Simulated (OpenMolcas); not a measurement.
# Ni⁴⁺ among point charges: CASSCF and CASPT2 levels and susceptibility, part 2 of 2

Aim: the splitting of the states of Ni⁴⁺ in the field of 6 point charges, its lowest levels with spin-orbit coupling and its magnetic susceptibility.

OpenMolcas 26.06; ANO-RCC-VDZP, DKH2, active space 6 electrons in 5 orbitals (3d), orbitals: per spin and parity. Surroundings: 6 point charges of -0.8 e arranged as a trigonal prism (D3h), 1.88 Å from the ion, with a polar angle of 53.0° against the regular 49.1°.

## Step 7: CASPT2: IPEA 0.25, imaginary shift 0.1 (closed shells correlated: 3s 3p)

Input file a.inp:

```
>>> COPY JOB001 $Project.JobIph
&CASPT2
Multistate=5 1 2 3 4 5
NoMult
Frozen=5
IPEA=0.25
Imaginary=0.1
MaxIter=60
WThr=0.0 0.3 0.05
PrWF=0.5
NoMix
>>> COPY JOB002 $Project.JobIph
&CASPT2
Multistate=45 1 2 3 4 5 6 7 8 9 10 11 12 13 14 15 16 17 18 19 20 21 22
23 24 25 26 27 28 29 30 31 32 33 34 35 36 37 38 39 40 41 42 43 44 45
NoMult
Frozen=5
IPEA=0.25
Imaginary=0.1
MaxIter=60
WThr=0.0 0.3 0.05
PrWF=0.5
NoMix
>>> COPY JOB003 $Project.JobIph
&CASPT2
Multistate=50 1 2 3 4 5 6 7 8 9 10 11 12 13 14 15 16 17 18 19 20 21 22
23 24 25 26 27 28 29 30 31 32 33 34 35 36 37 38 39 40 41 42 43 44 45 46
47 48 49 50
NoMult
Frozen=5
IPEA=0.25
Imaginary=0.1
MaxIter=60
WThr=0.0 0.3 0.05
PrWF=0.5
NoMix
```

Output:

```text
Orbital specifications:
      -----------------------

      Symmetry species                           1
                                                 a
      Frozen orbitals                            5
      Inactive orbitals                          4
      Active orbitals                            5
      Secondary orbitals                        20
      Deleted orbitals                           0
      Number of basis functions                 34
Type of calculation                        SS-CASPT2
      Fock operator                              state-specific
      IPEA shift                                 0.25
      Real shift                                 0.00
      Imaginary shift                            0.10
      The input orbitals will be transformed to quasi-canonical
Reference energy:       -1520.4081844015
      E2 (Non-variational):      -0.2942976800
      Shift correction:          -0.0000512065
      E2 (Variational):          -0.2943488865
      Total energy:           -1520.7025332880
      Residual norm:              0.0000004627
      Reference weight:           0.96520
      Contributions to the CASPT2 correlation energy
      Active & Virtual Only:         -0.0842711482
      One Inactive Excited:          -0.1467524423
      Two Inactive Excited:          -0.0632740896
Reference energy:       -1520.4081844000
      E2 (Non-variational):      -0.2942995372
      Shift correction:          -0.0000512162
      E2 (Variational):          -0.2943507534
      Total energy:           -1520.7025351535
      Residual norm:              0.0000004627
      Reference weight:           0.96520
      Contributions to the CASPT2 correlation energy
      Active & Virtual Only:         -0.0842726114
      One Inactive Excited:          -0.1467528362
      Two Inactive Excited:          -0.0632740896
::    CASPT2 Root  1     Total energy:  -1520.70253329
::    CASPT2 Root  2     Total energy:  -1520.70253515
::    CASPT2 Root  3     Total energy:  -1520.70203815
::    CASPT2 Root  4     Total energy:  -1520.69814772
::    CASPT2 Root  5     Total energy:  -1520.69814769
Orbital specifications:
      -----------------------

      Symmetry species                           1
                                                 a
      Frozen orbitals                            5
      Inactive orbitals                          4
      Active orbitals                            5
      Secondary orbitals                        20
      Deleted orbitals                           0
      Number of basis functions                 34
Type of calculation                        SS-CASPT2
      Fock operator                              state-specific
      IPEA shift                                 0.25
      Real shift                                 0.00
      Imaginary shift                            0.10
      The input orbitals will be transformed to quasi-canonical
Reference energy:       -1520.2760313412
      E2 (Non-variational):      -0.2975373468
      Shift correction:          -0.0000505521
      E2 (Variational):          -0.2975878989
      Total energy:           -1520.5736192401
      Residual norm:              0.0000001626
      Reference weight:           0.96497
      Contributions to the CASPT2 correlation energy
      Active & Virtual Only:         -0.0830054189
      One Inactive Excited:          -0.1574854690
      Two Inactive Excited:          -0.0570464588
Reference energy:       -1520.2760303753
      E2 (Non-variational):      -0.2975378715
      Shift correction:          -0.0000505545
      E2 (Variational):          -0.2975884260
      Total energy:           -1520.5736188013
      Residual norm:              0.0000001626
      Reference weight:           0.96497
      Contributions to the CASPT2 correlation energy
      Active & Virtual Only:         -0.0830058618
      One Inactive Excited:          -0.1574854699
      Two Inactive Excited:          -0.0570465398
::    CASPT2 Root  1     Total energy:  -1520.57361924
::    CASPT2 Root  2     Total energy:  -1520.57361880
::    CASPT2 Root  3     Total energy:  -1520.57390960
::    CASPT2 Root  4     Total energy:  -1520.57386016
::    CASPT2 Root  5     Total energy:  -1520.57279856
::    CASPT2 Root  6     Total energy:  -1520.57281046
::    CASPT2 Root  7     Total energy:  -1520.57244649
::    CASPT2 Root  8     Total energy:  -1520.57244612
::    CASPT2 Root  9     Total energy:  -1520.57218798
::    CASPT2 Root 10     Total energy:  -1520.57055279
::    CASPT2 Root 11     Total energy:  -1520.57055248
::    CASPT2 Root 12     Total energy:  -1520.57736993
::    CASPT2 Root 13     Total energy:  -1520.57737001
::    CASPT2 Root 14     Total energy:  -1520.57761525
::    CASPT2 Root 15     Total energy:  -1520.56533493
::    CASPT2 Root 16     Total energy:  -1520.56550974
::    CASPT2 Root 17     Total energy:  -1520.56444411
::    CASPT2 Root 18     Total energy:  -1520.56444192
::    CASPT2 Root 19     Total energy:  -1520.56467926
::    CASPT2 Root 20     Total energy:  -1520.56467908
::    CASPT2 Root 21     Total energy:  -1520.56157321
::    CASPT2 Root 22     Total energy:  -1520.54516893
::    CASPT2 Root 23     Total energy:  -1520.54519628
::    CASPT2 Root 24     Total energy:  -1520.54443437
::    CASPT2 Root 25     Total energy:  -1520.54379425
::    CASPT2 Root 26     Total energy:  -1520.54379420
::    CASPT2 Root 27     Total energy:  -1520.54169283
::    CASPT2 Root 28     Total energy:  -1520.54180363
::    CASPT2 Root 29     Total energy:  -1520.54107982
::    CASPT2 Root 30     Total energy:  -1520.54107868
Orbital specifications:
      -----------------------

      Symmetry species                           1
                                                 a
      Frozen orbitals                            5
      Inactive orbitals                          4
      Active orbitals                            5
      Secondary orbitals                        20
      Deleted orbitals                           0
      Number of basis functions                 34
Type of calculation                        SS-CASPT2
      Fock operator                              state-specific
      IPEA shift                                 0.25
      Real shift                                 0.00
      Imaginary shift                            0.10
      The input orbitals will be transformed to quasi-canonical
Reference energy:       -1520.2111386575
      E2 (Non-variational):      -0.2975398810
      Shift correction:          -0.0000507850
      E2 (Variational):          -0.2975906660
      Total energy:           -1520.5087293236
      Residual norm:              0.0000001161
      Reference weight:           0.96502
      Contributions to the CASPT2 correlation energy
      Active & Virtual Only:         -0.0821743756
      One Inactive Excited:          -0.1615516587
      Two Inactive Excited:          -0.0538138468
Reference energy:       -1520.2105561606
      E2 (Non-variational):      -0.2979214878
      Shift correction:          -0.0000509895
      E2 (Variational):          -0.2979724773
      Total energy:           -1520.5085286379
      Residual norm:              0.0000001297
      Reference weight:           0.96492
      Contributions to the CASPT2 correlation energy
      Active & Virtual Only:         -0.0820987891
      One Inactive Excited:          -0.1620647152
      Two Inactive Excited:          -0.0537579834
::    CASPT2 Root  1     Total energy:  -1520.50872932
::    CASPT2 Root  2     Total energy:  -1520.50852864
::    CASPT2 Root  3     Total energy:  -1520.50852901
::    CASPT2 Root  4     Total energy:  -1520.50731052
::    CASPT2 Root  5     Total energy:  -1520.50732666
::    CASPT2 Root  6     Total energy:  -1520.50798350
::    CASPT2 Root  7     Total energy:  -1520.50804219
::    CASPT2 Root  8     Total energy:  -1520.50813994
::    CASPT2 Root  9     Total energy:  -1520.50814119
::    CASPT2 Root 10     Total energy:  -1520.50717348
::    CASPT2 Root 11     Total energy:  -1520.50714926
::    CASPT2 Root 12     Total energy:  -1520.50535935
::    CASPT2 Root 13     Total energy:  -1520.50535928
::    CASPT2 Root 14     Total energy:  -1520.50725227
::    CASPT2 Root 15     Total energy:  -1520.50725129
::    CASPT2 Root 16     Total energy:  -1520.50452792
::    CASPT2 Root 17     Total energy:  -1520.50445912
::    CASPT2 Root 18     Total energy:  -1520.50275657
::    CASPT2 Root 19     Total energy:  -1520.50275668
::    CASPT2 Root 20     Total energy:  -1520.49958965
::    CASPT2 Root 21     Total energy:  -1520.49958829
::    CASPT2 Root 22     Total energy:  -1520.50152930
::    CASPT2 Root 23     Total energy:  -1520.48005017
::    CASPT2 Root 24     Total energy:  -1520.47677619
::    CASPT2 Root 25     Total energy:  -1520.47309177
::    CASPT2 Root 26     Total energy:  -1520.47312824
::    CASPT2 Root 27     Total energy:  -1520.47180843
::    CASPT2 Root 28     Total energy:  -1520.47180844
::    CASPT2 Root 29     Total energy:  -1520.42874429
::    CASPT2 Root 30     Total energy:  -1520.42701585
```

This run took 6.8 s in all on 1 thread of Arm Neoverse V2, shared host.

SS-CASPT2: lowest energy less the reference's lowest, -0.2943 hartree; reference weights 0.956 to 0.965.

Spin-free states, with their symmetry labels:

```
  state  degeneracy  E (cm-1)  free-ion L (%)
     5E           2         0         D (100)
    5A1           1       109         D (100)
     5E           2       963         D (100)
    3A2           1     27417          P (92)
     3E           2     27470          P (89)
     3E           2     28235         H (100)
triplet           2     28294          H (99)
     3E           2     28472         H (100)
     3E           2     28551          H (98)
    3A2           1     28608          H (98)
     3E           2     28967         H (100)
     3E           2     30093         F (100)
     3E           2     30256          F (90)
    3A2           1     30307          F (99)
    3A1           1     30308          F (99)
    3A2           1     30937          F (91)
     3E           2     34535         G (100)
    3A1           1     34699         G (100)
     3E           2     34839          G (99)
     3E           2     35288          G (99)
    3A1           1     35435         G (100)
    3A2           1     35435         G (100)
    1A1           1     42535          I (99)
     1E           2     42579          I (99)
```

With spin-orbit coupling:

| E (cm-1) | Degeneracy | Label | 2S+1 | g |
| --- | --- | --- | --- | --- |
| 0 | 2 | E | 5 | 0.00 0.00 12.00 |
| 270 | 2 |  | 5 | 0.00 0.00 8.28 |
| 410 | 1 | A1 | 5 |  |
| 430 | 2 | E | 5 | 0.00 0.00 3.28 |
| 430 | 2 | E | 5 | 0.00 0.00 5.72 |
| 970 | 2 | E | 5 | 0.00 0.00 6.23 |
| 1180 | 2 | E | 5 | 0.00 0.00 1.05 |
| 1460 | 1 | A2 | 5 |  |
| 1600 | 2 |  | 5 | 0.00 0.00 9.73 |
| 1640 | 1 | A1 | 5 |  |
| 2110 | 2 | E | 5 | 0.00 0.00 6.06 |
| 2230 | 2 | E | 5 | 0.00 0.00 3.29 |
| 2350 | 1 | A2 | 5 |  |
| 2580 | 2 | E | 5 | 0.00 0.00 4.39 |
| 2690 | 1 | A1 | 5 |  |
| 27160 | 1 | A1 | 3 |  |
| 27180 | 2 | E | 3 | 0.00 0.00 3.02 |
| 27190 | 2 | E | 3 | 0.00 0.00 5.99 |
| 28740 | 2 | E | 3 | 0.00 0.00 9.39 |
| 28740 | 2 | E | 3 | 0.00 0.00 11.95 |
| 28840 | 1 | A1 | 3 |  |
| 28840 | 1 | A2 | 3 |  |
| 28940 | 2 | E | 3 | 0.00 0.00 4.48 |
| 29010 | 2 | E | 3 | 0.00 0.00 2.17 |

Powder χT (cm³ K/mol): 4.52 at 2 K, 4.54 at 5 K, 4.57 at 10 K, 4.63 at 20 K, 4.82 at 50 K, 5.09 at 100 K, 5.26 at 150 K, 5.36 at 200 K, 5.40 at 250 K, 5.42 at 300 K.

## Step 8: The methods side by side

A. CASSCF
B. SS-CASPT2, IPEA 0.25, imaginary shift 0.1 (closed shells correlated: 3s 3p)

```
method  ground state  first state of that spin (cm-1)  first gap with spin-orbit (cm-1)  χT at 300 K
     A            5E                        5A1 132.2                             259.7         5.45
     B            5E                        5A1 108.9                             272.7         5.42
```

## Step 9: Outcome

This closing draws on all 2 parts.

| quantity | value |
| --- | --- |
| method | SS-CASPT2, IPEA 0.25, imaginary shift 0.1 (closed shells correlated: 3s 3p) |
| spin-free ground state | 5E, 2-fold in its orbital part |
| first state of the same spin within the active space | 5A1 at 109 cm⁻¹ |
| lowest level | 2-fold E, g = 0.00, 0.00, 12.00 |
| next level | 272.7 cm⁻¹ |
| χT at 300 K | 5.42 cm³ K/mol |
| effective moment at 300 K | 6.58 μB |

Cost by method:

```
                                              method  time of its own steps  time with the reference
                                           A. CASSCF                   21 s                     21 s
B. SS-CASPT2, IPEA 0.25, imaginary shift 0.1, +3s 3p                  6.8 s                     28 s
```

Times are of one thread on a shared host.

In words: The spin-free ground state (5E) comes to 100 % from free-ion D terms and keeps the highest spin of the shell. χT at 300 K is 5.42, against 3.01 cm³ K/mol for the spin alone, so orbital moment adds to it. An active space of the d shell alone favours high spin; real ions in strong fields can be low spin. CASPT2 does not keep the components of a term degenerate, and the means are used. The field of point charges can differ much from that of real complexes. With metal d orbitals alone active, the gaps between spin states are rough; where two lie within a few thousand cm-1, their order is open. Point charges carry no covalency, so the field is a model and not that of real ligands.
